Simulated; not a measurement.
# The scandium atom (doublet): density functionals in def2-SVP

Aim: run the scandium atom (doublet) with a set of functionals in one basis and compare levels, spin and time.

Program: an electronic-structure code, Gaussian basis. Level of theory: def2-SVP, all electrons in the functionals, frozen cores in the correlation of double hybrids and RPA. These are calculated values, not measurements.

The runs, in order: SPW92, PBE, BLYP, revPBE, r2SCAN, B97M-V, PBE0, B3LYP, r2SCANh, r2SCAN0, BHLYP, CAM-B3LYP, wB97X-V, wB97M-V, HSE06, B2PLYP, PBE-QIDH, RPA-PBE.

## 1. The atom

A free atom, in its lowest state of this spin that the program finds.

1 atom, charge 0, spin multiplicity 2.

No dispersion term is added; B97M-V, wB97X-V, wB97M-V hold VV10 nonlocal correlation. B3LYP takes the VWN-RPA correlation. HSE06 is the plane-wave form.

## 2. SPW92 (unrestricted)

Contents of in.yaml:

```yaml
crystal:
  periodic: [false, false, false]
  atoms:
    - {symbol: Sc, position_ang: [0.000000, 0.000000, 0.000000]}
basis:
  gaussian: {orbitals: def2-SVP}
magnetization: {spin_polarized: true, initial_magnetization: 1}
hamiltonian: {xc: {name: SPW92}}
```

The run is started by

```bash
$ dft run in.yaml --threads 1 --pin off --events-out ev --progress --plain --max-ram 2393MiB
```

Output:

```text
Functional definition: SPW92
  name "SPW92"
  cite "Dirac, Proc. Camb. Phil. Soc. 26, 376 (1930) doi:10.1017/S0305004100016108"
  cite "Slater, Phys. Rev. 81, 385 (1951) doi:10.1103/PhysRev.81.385"
  cite "Perdew & Wang, Phys. Rev. B 45, 13244 (1992) doi:10.1103/PhysRevB.45.13244"
  exchange = slater_x
  correlation = pw_c
373 factors; their error is unknown
mean field evaluation 1: about -20627.6697 eV, gradient 2.9e1 eV
mean field evaluation 2: about -20622.7686 eV, gradient 4.2e1 eV
mean field evaluation 4: about -20640.9728 eV, gradient 4.6e0 eV
mean field evaluation 8: about -20641.0364 eV, gradient 3.5e0 eV
mean field evaluation 16: about -20641.1491 eV, gradient 2.8e-4 eV
mean field evaluation 32: about -20640.8669 eV, gradient 4.7e0 eV
mean field evaluation 64: about -20641.1490 eV, gradient 5.6e-3 eV
mean field evaluation 96: about -20637.4630 eV, gradient 1.2e1 eV
mean field evaluation 128: about -20639.4682 eV, gradient 6.5e-1 eV
mean field evaluation 160: about -20639.6142 eV, gradient 2.0e-1 eV
mean field evaluation 192: about -20641.1521 eV, gradient 1.4e-1 eV
mean field -20641.14905062 eV, -758.5482365369 hartree, gradient 3.7e-7 eV, S^2 0.904301; 7 other end points of the search recorded, 0 dependent functions left out
reference -20641.14908139 eV, -758.5482376676 hartree; 11, 10 occupied and 20, 21 virtual orbitals, 373 factors
Total energy: -20641.14908139 eV, -758.5482376676 hartree
```

Run time: 2 s. Hardware: 1 thread of Intel Xeon 6975P-C, shared host.

From the report: ⟨S²⟩ of the determinant 0.904 (pure doublet: 0.75).

## 3. PBE (unrestricted)

Changes to in.yaml since step 2:

```diff
@@ -7,2 +7,3 @@
 magnetization: {spin_polarized: true, initial_magnetization: 1}
-hamiltonian: {xc: {name: SPW92}}
+hamiltonian: {xc: {name: PBE}}
+output: {orbitals: {seedname: orbitals}}
```

The command is unchanged.

Output, shortened:

```text
Functional definition: PBE
  name "PBE"
  cite "Perdew, Burke & Ernzerhof, Phys. Rev. Lett. 77, 3865 (1996) doi:10.1103/PhysRevLett.77.3865"
  parent pbe
[...]
373 factors; their error is unknown
[...]
mean field -20688.22033078 eV, -760.2780741769 hartree, gradient 9.0e-6 eV, S^2 0.988008; 8 other end points of the search recorded, 0 dependent functions left out
reference -20688.22036254 eV, -760.2780753441 hartree; 11, 10 occupied and 20, 21 virtual orbitals, 373 factors
Total energy: -20688.22036254 eV, -760.2780753441 hartree
```

It took 3.5 s on 1 thread of Intel Xeon 6975P-C, shared host.

From the report: ⟨S²⟩ of the determinant 0.988 (pure doublet: 0.75).

## 4. BLYP (unrestricted)

Changes to in.yaml since step 3:

```diff
@@ -7,3 +7,2 @@
 magnetization: {spin_polarized: true, initial_magnetization: 1}
-hamiltonian: {xc: {name: PBE}}
-output: {orbitals: {seedname: orbitals}}
+hamiltonian: {xc: {name: BLYP}}
```

Same command.

Output, shortened:

```text
Functional definition: BLYP
  name "BLYP"
  cite "Becke, Phys. Rev. A 38, 3098 (1988) doi:10.1103/PhysRevA.38.3098"
  cite "Lee, Yang & Parr, Phys. Rev. B 37, 785 (1988) doi:10.1103/PhysRevB.37.785"
[...]
373 factors; their error is unknown
[...]
mean field -20694.94022251 eV, -760.5250256429 hartree, gradient 1.4e-5 eV, S^2 0.943191; 16 other end points of the search recorded, 0 dependent functions left out
reference -20694.94042484 eV, -760.5250330784 hartree; 11, 10 occupied and 20, 21 virtual orbitals, 373 factors
Total energy: -20694.94042484 eV, -760.5250330784 hartree
```

Wall time 7 s (1 thread of Intel Xeon 6975P-C, shared host).

From the report: ⟨S²⟩ of the determinant 0.943 (pure doublet: 0.75).

## 5. revPBE (unrestricted)

Changes to in.yaml since step 4:

```diff
@@ -7,2 +7,2 @@
 magnetization: {spin_polarized: true, initial_magnetization: 1}
-hamiltonian: {xc: {name: BLYP}}
+hamiltonian: {xc: {name: revPBE}}
```

The command is unchanged.

Output, shortened:

```text
Functional definition: revPBE
  name "revPBE"
  cite "Zhang & Yang, Phys. Rev. Lett. 80, 890 (1998) doi:10.1103/PhysRevLett.80.890"
  cite "Perdew, Burke & Ernzerhof, Phys. Rev. Lett. 77, 3865 (1996) doi:10.1103/PhysRevLett.77.3865"
[...]
373 factors; their error is unknown
[...]
mean field -20691.65210723 eV, -760.4041896351 hartree, gradient 1.9e-5 eV, S^2 1.042778; 10 other end points of the search recorded, 0 dependent functions left out
reference -20691.65214593 eV, -760.4041910575 hartree; 11, 10 occupied and 20, 21 virtual orbitals, 373 factors
Total energy: -20691.65214593 eV, -760.4041910575 hartree
```

Wall time 3.9 s (1 thread of Intel Xeon 6975P-C, shared host).

From the report: ⟨S²⟩ of the determinant 1.043 (pure doublet: 0.75).

## 6. r2SCAN (unrestricted)

Changes to in.yaml since step 5:

```diff
@@ -7,2 +7,2 @@
 magnetization: {spin_polarized: true, initial_magnetization: 1}
-hamiltonian: {xc: {name: revPBE}}
+hamiltonian: {xc: {name: r2SCAN}}
```

Launched as before.

Output, shortened:

```text
Functional definition: r2SCAN
  name "r2SCAN"
  cite "Furness, Kaplan, Ning, Perdew & Sun, J. Phys. Chem. Lett. 11, 8208 (2020) doi:10.1021/acs.jpclett.0c02405"
  cite "Furness, Kaplan, Ning, Perdew & Sun, J. Phys. Chem. Lett. 11, 9248 (2020) doi:10.1021/acs.jpclett.0c03077"
  parent r2scan
[...]
373 factors; their error is unknown
[...]
mean field -20693.39706826 eV, -760.4683157703 hartree, gradient 1.1e-5 eV, S^2 1.143700; 13 other end points of the search recorded, 0 dependent functions left out
reference -20693.39710742 eV, -760.4683172092 hartree; 11, 10 occupied and 20, 21 virtual orbitals, 373 factors
Total energy: -20693.39710742 eV, -760.4683172092 hartree
```

Run time: 8.5 s. Hardware: 1 thread of Intel Xeon 6975P-C, shared host.

From the report: ⟨S²⟩ of the determinant 1.144 (pure doublet: 0.75).

## 7. B97M-V (unrestricted)

Changes to in.yaml since step 6:

```diff
@@ -7,2 +7,2 @@
 magnetization: {spin_polarized: true, initial_magnetization: 1}
-hamiltonian: {xc: {name: r2SCAN}}
+hamiltonian: {xc: {name: B97M-V}}
```

Launched as before.

Output, shortened:

```text
Functional definition: B97M-V
  name "B97M-V"
  cite "Mardirossian & Head-Gordon, J. Chem. Phys. 142, 074111 (2015) doi:10.1063/1.4907719"
  cite "Becke, J. Chem. Phys. 107, 8554 (1997) doi:10.1063/1.475007"
  cite "Vydrov & Van Voorhis, J. Chem. Phys. 133, 244103 (2010) doi:10.1063/1.3521275"
  # Of w^i u^j: cxij and so on, Table III.
[...]
  gx(w, u) = cx00 + cx01*u + cx02*u^2 + (cx10 + cx11*u)*w
  gss(w, u) = css00 + css02*u^2 + css10*w + (css32*w^3 + css42*w^4)*u^2
  gos(w, u) = cos00 + cos01*u + cos03*u^3 + cos10*w + cos32*w^3*u^2
[...]
      + integral(e_c_pw_mod_opposite_spin*gos(b97_w_opposite, b97_u_opposite)) + vv10(b, c)
373 factors; their error is unknown
[...]
mean field -20689.13784400 eV, -760.3117921656 hartree, gradient 8.2e-6 eV, S^2 0.890117; 9 other end points of the search recorded, 0 dependent functions left out
reference -20689.13789121 eV, -760.3117939006 hartree; 11, 10 occupied and 20, 21 virtual orbitals, 373 factors
Total energy: -20689.13789121 eV, -760.3117939006 hartree
```

Wall time 18 s (1 thread of Intel Xeon 6975P-C, shared host).

From the report: ⟨S²⟩ of the determinant 0.890 (pure doublet: 0.75).

## 8. PBE0 (unrestricted)

Changes to in.yaml since step 7:

```diff
@@ -7,2 +7,3 @@
 magnetization: {spin_polarized: true, initial_magnetization: 1}
-hamiltonian: {xc: {name: B97M-V}}
+hamiltonian: {xc: {name: PBE0}}
+output: {orbitals: {seedname: orbitals}}
```

Same command.

Output, shortened:

```text
Functional definition: PBE0
  name "PBE0"
  cite "Adamo & Barone, J. Chem. Phys. 110, 6158 (1999) doi:10.1063/1.478522"
  cite "Perdew, Burke & Ernzerhof, Phys. Rev. Lett. 77, 3865 (1996) doi:10.1103/PhysRevLett.77.3865"
  parent pbe
[...]
230 factors; integrals over basis functions are off by at most 1.1e-4 eV
[...]
mean field -20689.37328436 eV, -760.3204444394 hartree, gradient 1.0e-5 eV, S^2 0.821483; 5 other end points of the search recorded, 0 dependent functions left out
reference -20689.37330800 eV, -760.3204453081 hartree; 11, 10 occupied and 20, 21 virtual orbitals, 230 factors
Total energy: -20689.37330800 eV, -760.3204453081 hartree
```

Wall time 1.7 s (1 thread of Intel Xeon 6975P-C, shared host).

From the report: ⟨S²⟩ of the determinant 0.821 (pure doublet: 0.75).

## 9. B3LYP (unrestricted)

Changes to in.yaml since step 8:

```diff
@@ -7,3 +7,2 @@
 magnetization: {spin_polarized: true, initial_magnetization: 1}
-hamiltonian: {xc: {name: PBE0}}
-output: {orbitals: {seedname: orbitals}}
+hamiltonian: {xc: {name: B3LYP}}
```

Same command.

Output, shortened:

```text
Functional definition: B3LYP
  name "B3LYP"
  cite "Stephens, Devlin, Chabalowski & Frisch, J. Phys. Chem. 98, 11623 (1994) doi:10.1021/j100096a001"
  cite "Becke, Phys. Rev. A 38, 3098 (1988) doi:10.1103/PhysRevA.38.3098"
  cite "Lee, Yang & Parr, Phys. Rev. B 37, 785 (1988) doi:10.1103/PhysRevB.37.785"
  cite "Vosko, Wilk & Nusair, Can. J. Phys. 58, 1200 (1980) doi:10.1139/p80-159"
[...]
230 factors; integrals over basis functions are off by at most 1.1e-4 eV
[...]
mean field -20695.11500666 eV, -760.5314488421 hartree, gradient 8.6e-6 eV, S^2 0.801408; 5 other end points of the search recorded, 0 dependent functions left out
reference -20695.11516006 eV, -760.5314544793 hartree; 11, 10 occupied and 20, 21 virtual orbitals, 230 factors
Total energy: -20695.11516006 eV, -760.5314544793 hartree
```

Run time: 1.9 s. Hardware: 1 thread of Intel Xeon 6975P-C, shared host.

From the report: ⟨S²⟩ of the determinant 0.801 (pure doublet: 0.75).

## 10. r2SCANh (unrestricted)

Changes to in.yaml since step 9:

```diff
@@ -7,2 +7,2 @@
 magnetization: {spin_polarized: true, initial_magnetization: 1}
-hamiltonian: {xc: {name: B3LYP}}
+hamiltonian: {xc: {name: r2SCANh}}
```

Launched as before.

Output, shortened:

```text
Functional definition: r2SCANh
  name "r2SCANh"
  cite "Bursch, Neugebauer, Ehlert & Grimme, J. Chem. Phys. 156, 134105 (2022) doi:10.1063/5.0086040"
  cite "Furness, Kaplan, Ning, Perdew & Sun, J. Phys. Chem. Lett. 11, 8208 (2020) doi:10.1021/acs.jpclett.0c02405"
  cite "Furness, Kaplan, Ning, Perdew & Sun, J. Phys. Chem. Lett. 11, 9248 (2020) doi:10.1021/acs.jpclett.0c03077"
  parent r2scan
[...]
230 factors; integrals over basis functions are off by at most 1.1e-4 eV
[...]
mean field -20693.34893104 eV, -760.4665467599 hartree, gradient 1.0e-5 eV, S^2 1.071783; 5 other end points of the search recorded, 0 dependent functions left out
reference -20693.34896620 eV, -760.4665480520 hartree; 11, 10 occupied and 20, 21 virtual orbitals, 230 factors
Total energy: -20693.34896620 eV, -760.4665480520 hartree
```

It took 2.2 s on 1 thread of Intel Xeon 6975P-C, shared host.

From the report: ⟨S²⟩ of the determinant 1.072 (pure doublet: 0.75).

## 11. r2SCAN0 (unrestricted)

Changes to in.yaml since step 10:

```diff
@@ -7,2 +7,2 @@
 magnetization: {spin_polarized: true, initial_magnetization: 1}
-hamiltonian: {xc: {name: r2SCANh}}
+hamiltonian: {xc: {name: r2SCAN0}}
```

The command is unchanged.

Output, shortened:

```text
Functional definition: r2SCAN0
  name "r2SCAN0"
  cite "Bursch, Neugebauer, Ehlert & Grimme, J. Chem. Phys. 156, 134105 (2022) doi:10.1063/5.0086040"
  cite "Furness, Kaplan, Ning, Perdew & Sun, J. Phys. Chem. Lett. 11, 8208 (2020) doi:10.1021/acs.jpclett.0c02405"
  cite "Furness, Kaplan, Ning, Perdew & Sun, J. Phys. Chem. Lett. 11, 9248 (2020) doi:10.1021/acs.jpclett.0c03077"
  parent r2scan
[...]
230 factors; integrals over basis functions are off by at most 1.1e-4 eV
[...]
mean field -20693.29626646 eV, -760.4646113725 hartree, gradient 1.5e-5 eV, S^2 0.955558; 5 other end points of the search recorded, 0 dependent functions left out
reference -20693.29629584 eV, -760.4646124519 hartree; 11, 10 occupied and 20, 21 virtual orbitals, 230 factors
Total energy: -20693.29629584 eV, -760.4646124519 hartree
```

Run time: 3.2 s. Hardware: 1 thread of Intel Xeon 6975P-C, shared host.

From the report: ⟨S²⟩ of the determinant 0.956 (pure doublet: 0.75).

(Continued in part 2 of 2.)
